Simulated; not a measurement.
# SnGeO4: properties of a relaxed candidate, part 2 of 3

The task, for SnGeO4: see how the gap depends on the level of theory and compute the optical spectrum.

unnamed code; DFT PBE, scalar-relativistic, plane waves, PAW.

## 5. Levels beside the edges (r2SCAN)

The input, input.yaml:

```yaml
crystal:
  lattice:
    - [3.2630553827, -3.3207968549, 0.0]
    - [3.2630553827, 3.3207968549, 0.0]
    - [0.0, 0.0, 3.0825962389]
  atoms:
    - { symbol: Sn, position: [0.0, 0.0, 0.5] }
    - { symbol: Ge, position: [0.5, 0.5, 0.0] }
    - { symbol: O, position: [0.3171992881, 0.6828007119, 0.5] }
    - { symbol: O, position: [0.2072437866, 0.2072437866, 0.0] }
    - { symbol: O, position: [0.7927562134, 0.7927562134, 0.0] }
    - { symbol: O, position: [0.6828007119, 0.3171992881, 0.5] }
basis:
  ecutwfc: 500
kpoints:
  mp_grid: { grid: [6, 6, 10] }
hamiltonian:
  xc: r2scan
scf:
  occupations: { method: gaussian, width: 0.02 }
output:
  forces: false
  stress: false
  eigenvalues: true
  eigenstates:
    kpoints:
      - [0.0, 0.0, 0.0]
      - [0.010386628, 0.010386628, 0.0]
      - [-0.010386628, -0.010386628, 0.0]
      - [-0.010570425, 0.010570425, 0.0]
      - [0.010570425, -0.010570425, 0.0]
      - [0.0, 0.0, 0.009812209]
      - [0.0, 0.0, -0.009812209]
      - [-0.000129964, 0.014818874, 0.0]
      - [0.000129964, -0.014818874, 0.0]
      - [0.007344455, 0.007344455, 0.006938279]
      - [-0.007344455, -0.007344455, -0.006938279]
      - [-0.007474419, 0.007474419, 0.006938279]
      - [0.007474419, -0.007474419, -0.006938279]
      - [-0.000106115, 0.01209956, 0.005665081]
      - [0.000106115, -0.01209956, -0.005665081]
      - [0.0, 0.0, 0.0]
      - [0.010386628, 0.010386628, 0.0]
      - [-0.010386628, -0.010386628, 0.0]
      - [-0.010570425, 0.010570425, 0.0]
      - [0.010570425, -0.010570425, 0.0]
      - [0.0, 0.0, 0.009812209]
      - [0.0, 0.0, -0.009812209]
      - [-0.000129964, 0.014818874, 0.0]
      - [0.000129964, -0.014818874, 0.0]
      - [0.007344455, 0.007344455, 0.006938279]
      - [-0.007344455, -0.007344455, -0.006938279]
      - [-0.007474419, 0.007474419, 0.006938279]
      - [0.007474419, -0.007474419, -0.006938279]
      - [-0.000106115, 0.01209956, 0.005665081]
      - [0.000106115, -0.01209956, -0.005665081]
    e_range: [-2.816968, 2.816968]
checkpoint:
  read: start.run
  write: ck
  compress: false
  write_wavefunctions: false
  write_every: 100000
```

Launch:

```console
$ dft run input.yaml --threads 1 --pin off --max-ram 2560MiB --backend cpu --events-out ev --progress --plain --runs-dir out
```

Standard output:

```text
[... 36 lines left out ...]
SCF 1 converged in 2 iterations: F = -12616.152629 eV  dr2 = 2.43e-9
NSCF: frozen V_eff on 30 k-points
SCF converged after 2 iterations
Free energy (F): -12616.152629 eV
Harris-Foulkes:  -12616.152629 eV  (|F-HF|=1.32e-9)
Internal energy: -12616.152629 eV  (E = F + TS)
E sigma→0 (E₀):  -12616.152629 eV
Fermi energy:    9.420813 eV
--- Per-component energies (eV) ---
  E_band       = -230.282579
  E_kinetic    = 1005.143641
  E_local      = -4316.984836  (includes V_loc(G=0)·N_el)
  E_nonlocal   = 587.455100
  E_hartree    = 1958.055091
  E_xc         = -731.594747
  E_vxc        = -587.482222  (∫ρ·V_xc dr)
  E_paw        = -6854.965916  (= ΣΔE_a)
  E_vpaw       = -871.191125  (= ΣTr[D̂ρ^β])
  E_aug_tail   = 0.004167  (compensation charges beyond the density's cutoff)
  E_vtau       = 36.662029  (kinetic-family band-sum trace: ∫τ·v_τ [+ j·A + Jᵃ·Aᵃ] dr)
  E_ewald      = -4262.786918
  E_core_change = -0.478210  (= ΣΔE_core)
  E_smearing   = -0.000000  (= −TS)
  E_closure    = -0.000000  (closes the sum)
  Σ components = -12616.152629   (vs F -12616.152629, Δ=0.00e0)
--- Band table (eV; the first three rows and the last of 78) ---
  k-point 0: bands = ["-16.0950", "-15.9052", "-15.8876", "-15.8360", "-15.7763", "-12.9268", "-12.1657", "-12.1459", "-11.9580", "-11.9487", "-11.7121", "-9.9036", "-9.3053", "-8.2010", "-0.3268", "3.6745", "4.4310", "4.6750", "5.1144", "6.2211", "6.6798", "7.0726", "7.2693", "7.9758", "8.0174", "8.7623", "10.0793", "15.0772", "15.0990", "16.5672", "19.5883", "19.8143"]
  k-point 1: bands = ["-16.0846", "-15.9237", "-15.8815", "-15.8355", "-15.7789", "-12.8633", "-12.3050", "-12.1497", "-11.9614", "-11.9556", "-11.6492", "-9.6859", "-9.2374", "-8.2611", "-0.3276", "3.7788", "4.2808", "4.7663", "5.1940", "5.8106", "6.2856", "6.6913", "6.8232", "7.9489", "8.0836", "8.6741", "10.8108", "15.3361", "15.6154", "17.0039", "18.7966", "20.5683"]
  k-point 2: bands = ["-16.0596", "-15.9712", "-15.8637", "-15.8342", "-15.7857", "-12.7058", "-12.6339", "-12.1015", "-11.9943", "-11.9491", "-11.4507", "-9.1971", "-9.0565", "-8.4522", "-0.3188", "3.9341", "4.0698", "4.6035", "4.9875", "5.4273", "5.8815", "5.9331", "5.9552", "7.8474", "8.0406", "8.4163", "12.1368", "15.8424", "16.8543", "18.0817", "18.1583", "21.0751"]
  k-point 77: bands = ["-16.0913", "-16.0115", "-15.8294", "-15.8037", "-15.8025", "-13.2525", "-12.4321", "-12.0815", "-11.9250", "-11.9045", "-10.0187", "-9.4806", "-8.6588", "-8.2035", "-0.6024", "0.6269", "3.1191", "3.2176", "5.2975", "5.7266", "6.0876", "6.3126", "7.4915", "7.5893", "7.8052", "8.0359", "13.3474", "13.9416", "18.3431", "19.1256", "20.2425", "20.6660"]
```

It took 19 s on 1 thread of Arm Neoverse V1, shared host; peak memory 0.52 GiB.

The search puts the valence top at k = (0.000, 0.000, 0.000) and the conduction bottom at (0.000, 0.000, 0.000), 1.32 eV apart.

Curvature masses (electron masses; step 0.02 1/Å; n/a where the band is flat or the point is no extremum):

```
 carrier  band     x     y     z  [110]  [101]  [011]  [111]
    hole    26  1.25  1.34  1.78   1.29   1.47   1.53   1.43
electron    27  0.20  0.22  0.18   0.21   0.19   0.20   0.20
```

Spin-orbit coupling is left out. With atoms this heavy it can split or remix the bands at the edges, so these masses can change.

## 6. Level of theory: HSE06

The input, input.yaml:

```yaml
crystal:
  lattice:
    - [3.2630553827, -3.3207968549, 0.0]
    - [3.2630553827, 3.3207968549, 0.0]
    - [0.0, 0.0, 3.0825962389]
  atoms:
    - { symbol: Sn, position: [0.0, 0.0, 0.5] }
    - { symbol: Ge, position: [0.5, 0.5, 0.0] }
    - { symbol: O, position: [0.3171992881, 0.6828007119, 0.5] }
    - { symbol: O, position: [0.2072437866, 0.2072437866, 0.0] }
    - { symbol: O, position: [0.7927562134, 0.7927562134, 0.0] }
    - { symbol: O, position: [0.6828007119, 0.3171992881, 0.5] }
basis:
  ecutwfc: 420
kpoints:
  mp_grid: { grid: [6, 6, 8] }
  band_path:
    path:
      - [[0.0, 0.0, 0.0], [-0.5, 0.5, 0.0], [-0.49138167, 0.50861833, 0.0]]
      - [[0.49138167, 0.49138167, 0.0], [0.0, 0.0, 0.0], [0.0, 0.0, 0.5], [0.49138167, 0.49138167, 0.5]]
      - [[-0.49138167, 0.50861833, 0.5], [-0.5, 0.5, 0.5], [-0.5, 0.5, 0.0]]
      - [[0.0, 0.0, 0.0], [0.0, 0.5, 0.0], [0.0, 0.5, 0.5], [0.0, 0.0, 0.5], [-0.5, 0.5, 0.5]]
    npoints: 4
hamiltonian:
  xc: hse06
scf:
  occupations: { method: gaussian, width: 0.02 }
output:
  forces: true
  stress: true
  eigenvalues: true
  populations: true
  dos: { projected: true, de: 0.02 }
  bader: false
```

Launch:

```console
$ dft run input.yaml --threads 1 --pin off --max-ram 2560MiB --backend cpu --events-out ev --progress --plain --runs-dir out
```

Standard output:

```text
Warning: output.stress: scf.convergence.dr2_threshold = 1e-7 eV (the SCF's general default) is looser than the 6e-10 eV advised for a printed stress (1e-10 eV for each atom of the cell: 6). What an SCF threshold leaves in a stress goes as its square root, and in the free energy as the threshold itself, and one threshold admits the most on a small cell: of the crystals measured, under no hybrid functional and no lock of the moments, on runs that ended without the residual-converged pass, on stresses that held no estimate of that error, the worst erred by over 100 MPa in a component at 1e-7 eV an atom and by under 5 at 1e-10. Set scf.convergence.dr2_threshold to 6e-10 eV or tighter. The threshold is an SCF's pass mark: one that does not reach it within its budget of iterations ends unconverged, or closes short of it on a stop that the run arms, and scf.convergence.dr2_threshold's page says what that costs each kind of run
Warning: output.stress: scf.exx.energy_threshold = 1e-6 eV is looser than the 6e-8 eV advised for a stress under a hybrid functional (1e-8 eV for each atom of the cell: 6). Every SCF of the exchange loop can meet its threshold on dr2 while the loop round them stops early: no threshold on dr2 bounds what that leaves in the stress. Set scf.exx.energy_threshold to 6e-8 eV or tighter. The threshold is the loop's pass mark: a loop that does not reach it within its budget of cycles ends unconverged, and scf.exx.energy_threshold's page has the law
Warning: RAYON_NUM_THREADS=1 ignored (pool sized by the plan → 1); use --threads N
Engine: dft, aarch64-unknown-linux-gnu
Pseudopotentials: kind: paw
Pseudopotential: Sn, paw, valence charge 14, recommended cutoff 420 eV (normal), Sn.paw
Pseudopotential: Ge, paw, valence charge 14, recommended cutoff 420 eV (normal), Ge.paw
Pseudopotential: O, paw, valence charge 6, recommended cutoff 420 eV (normal), O.paw
Functional definition: HSE06
  parameter a = 0.25
  parameter omega = 0.11/bohr
  exchange = pbe_x - a*pbe_x_sr(omega) + a*exact_x_sr(omega)
  correlation = pbe_c
Crystal: 6 atoms, lattice volume = 66.806 Å³
Basis set: ecut = 420 eV, 1287 PW (Γ), exchange–correlation on 64×64×48 points (8 copies of the dense FFT grid, shifted against one another)
Bands: 32, of which v1, the nominal top of the filled ones, is band 26 counted from 1 (25 counted from 0)
Symmetry: 8 space group operations
Space group: Cmmm (ITA 65), of the structure as read, at distance tolerance 4.1e-5 Å
k-points: 65 of 288
Non-local potential: Sn, projectors of the file, l = 0: 2, l = 1: 2, l = 2: 2, l = 3: 2
Non-local potential: Ge, projectors of the file, l = 0: 2, l = 1: 2, l = 2: 3, l = 3: 1
Non-local potential: O, projectors of the file, l = 0: 2, l = 1: 2, l = 2: 1
PAW form: soft (Blöchl's): semilocal exchange-correlation on the pseudo side does not see the compensation charge
PAW frozen core: Sn, regenerated for the run's functional, and the local potential with it (the file was generated under x = pbe(κ = 0.804, μ = 0.2195149727645171), c = pbe(β = 0.06672455060314922))
PAW frozen core: Ge, regenerated for the run's functional, and the local potential with it (the file was generated under x = pbe(κ = 0.804, μ = 0.2195149727645171), c = pbe(β = 0.06672455060314922))
PAW frozen core: O, regenerated for the run's functional, and the local potential with it (the file was generated under x = pbe(κ = 0.804, μ = 0.2195149727645171), c = pbe(β = 0.06672455060314922))
PAW one-centre angular grid: Sn, 590 points (default); XC on 64 Gauss nodes
PAW one-centre angular grid: Ge, 590 points (default); XC on 64 Gauss nodes
PAW one-centre angular grid: O, 110 points (default); XC on 96 Gauss nodes
Initial density: superposition of atomic densities (neutral atoms: chi_scale 0, normalization atom), corrected by the library's trained network
Initial wavefunctions: pseudopotential atomic-orbital guess
Functional: x = pbe(κ = 0.804, μ = 0.2195149727645171), c = pbe(β = 0.06672455060314922), warm-up for x = pbe(κ = 0.804, μ = 0.2195149727645171) + 0.25 (exact − pbe) at short range (hse, ω = 0.20786987370883472 Å⁻¹), c = pbe(β = 0.06672455060314922); HSE06 as pw.x's `hse` composes it (authors' and Libxc's form: `xc: wpbeh`)
SCF iter   1: F=—  HF=-12588.390525 eV  |F-HF|=—  |Δ(HF+E_count)|=         —  Δρ=1.63e-3  dr2=1.72e-3  ethr=1.77e-3  ⟨swp⟩=6.4  Hψ=8755  notcnv=1
preconditioner: auto → none  [insulator: Δε(μ)=0.671 eV  Ē_g=20.538 eV  σ=0.020 eV  W_gap=1.00  n_scr=18 (ndim 8)  ℏωp=32.8 eV  f_vac=0.027  D(μ)=0.00/eV (n_scr^D=0)]
SCF iter   2: F=—  HF=-12588.392578 eV  |F-HF|=—  |Δ(HF+E_count)|=   2.05e-3  Δρ=1.03e-3  dr2=4.94e-4  ethr=3.32e-6  ⟨swp⟩=5.4  Hψ=7413  notcnv=0  defer=33
SCF iter   3: F=—  HF=-12588.392637 eV  |F-HF|=—  |Δ(HF+E_count)|=   5.89e-5  Δρ=5.22e-4  dr2=8.52e-5  ethr=9.50e-7  ⟨swp⟩=3.6  Hψ=4594  notcnv=0  defer=12
SCF iter   4: F=-12588.392754 eV  HF=-12588.392752 eV  |F-HF|=2.43e-6  |Δ(HF+E_count)|=   1.15e-4  Δρ=3.01e-4  dr2=3.62e-5  ethr=1.64e-7  ⟨swp⟩=3.5  Hψ=4673  notcnv=0  defer=5
SCF 1 stopped early in 4 iterations: F = -12588.392754 eV  dr2 = 3.62e-5
Initial density: handed on by an earlier stage of this run
Initial wavefunctions: those handed on with the density
Functional: x = pbe(κ = 0.804, μ = 0.2195149727645171) + 0.25 (exact − pbe) at short range (hse, ω = 0.20786987370883472 Å⁻¹), c = pbe(β = 0.06672455060314922); HSE06 as pw.x's `hse` composes it (authors' and Libxc's form: `xc: wpbeh`)
Exchange kernel: α = 0.2500, screened, ω = 0.2079 Å⁻¹, Wigner–Seitz truncation, v(0) = 1046.8899 eV·Å³, q-mesh 6×6×8, nearest image of the exchange supercell L = 24.66 Å, pair-density grid 24×24×15, without the augmentation charges, whose exchange is taken in its separable form (sized by the pseudopotential files, 32×32×24 at the most), smooth part of the exact exchange by density-matrix convolution
Frozen-core exchange: fock
SCF iter   1: F=—  HF=-12592.653359 eV  |F-HF|=—  |Δ(HF+E_count)|=         —  Δρ=1.24e-2  dr2=5.56e-2  ethr=6.97e-7  ⟨swp⟩=9.6  Hψ=11142  notcnv=0
preconditioner: auto → none  [insulator: Δε(μ)=2.421 eV  Ē_g=23.544 eV  σ=0.020 eV  W_gap=1.00  n_scr=18 (ndim 8)  ℏωp=32.8 eV  f_vac=0.028  D(μ)=0.00/eV (n_scr^D=0)]
SCF iter   2: F=—  HF=-12592.633234 eV  |F-HF|=—  |Δ(HF+E_count)|=   2.01e-2  Δρ=5.97e-3  dr2=1.08e-2  ethr=6.97e-7  ⟨swp⟩=4.3  Hψ=7765  notcnv=0
SCF iter   3: F=—  HF=-12592.656959 eV  |F-HF|=—  |Δ(HF+E_count)|=   2.37e-2  Δρ=3.10e-3  dr2=5.24e-3  ethr=6.97e-7  ⟨swp⟩=4.3  Hψ=7841  notcnv=0
SCF iter   4: F=—  HF=-12592.655424 eV  |F-HF|=—  |Δ(HF+E_count)|=   1.53e-3  Δρ=6.74e-4  dr2=2.74e-4  ethr=6.97e-7  ⟨swp⟩=4.0  Hψ=6623  notcnv=0
SCF iter   5: F=—  HF=-12592.655694 eV  |F-HF|=—  |Δ(HF+E_count)|=   2.70e-4  Δρ=4.00e-4  dr2=9.60e-5  ethr=4.39e-7  ⟨swp⟩=4.2  Hψ=5072  notcnv=0  defer=4
iter 6 solved again at ethr=1.45e-9 eV; its pass at ethr=1.66e-7 eV (dr2=7.56e-7 eV) is discarded
SCF iter   6: F=-12592.655673 eV  HF=-12592.655673 eV  |F-HF|=6.08e-8  |Δ(HF+E_count)|=   2.12e-5  Δρ=4.82e-5  dr2=4.59e-6  ethr=1.45e-9  ⟨swp⟩=4.2  Hψ=10488  notcnv=0  defer=1
SCF 2 stopped early in 6 iterations: F = -12592.655673 eV  dr2 = 4.59e-6
  Residual-converged pass: ⟨swp⟩=3.2  Hψ=4566  notcnv=0  max |occ|·‖R‖ = 6.6e-6 eV (tolerance 6.7e-6 eV)  dr2=4.59e-6  dr2_onsite=5.55e-7  max |Δocc| = 0.0e0
```

It took 36 min on 1 thread of Arm Neoverse V1, shared host.

It was stopped at the time limit.

## 7. Comparison of the levels of theory

```
 level  gap (eV)  pressure (GPa)  CPU time  against the first
   PBE      0.67             0.0      89 s                × 1
r2SCAN      1.32            -9.0   2.3 min              × 1.6
```

All at the geometry relaxed with the first.

(Part 2 of 3 ends here.)
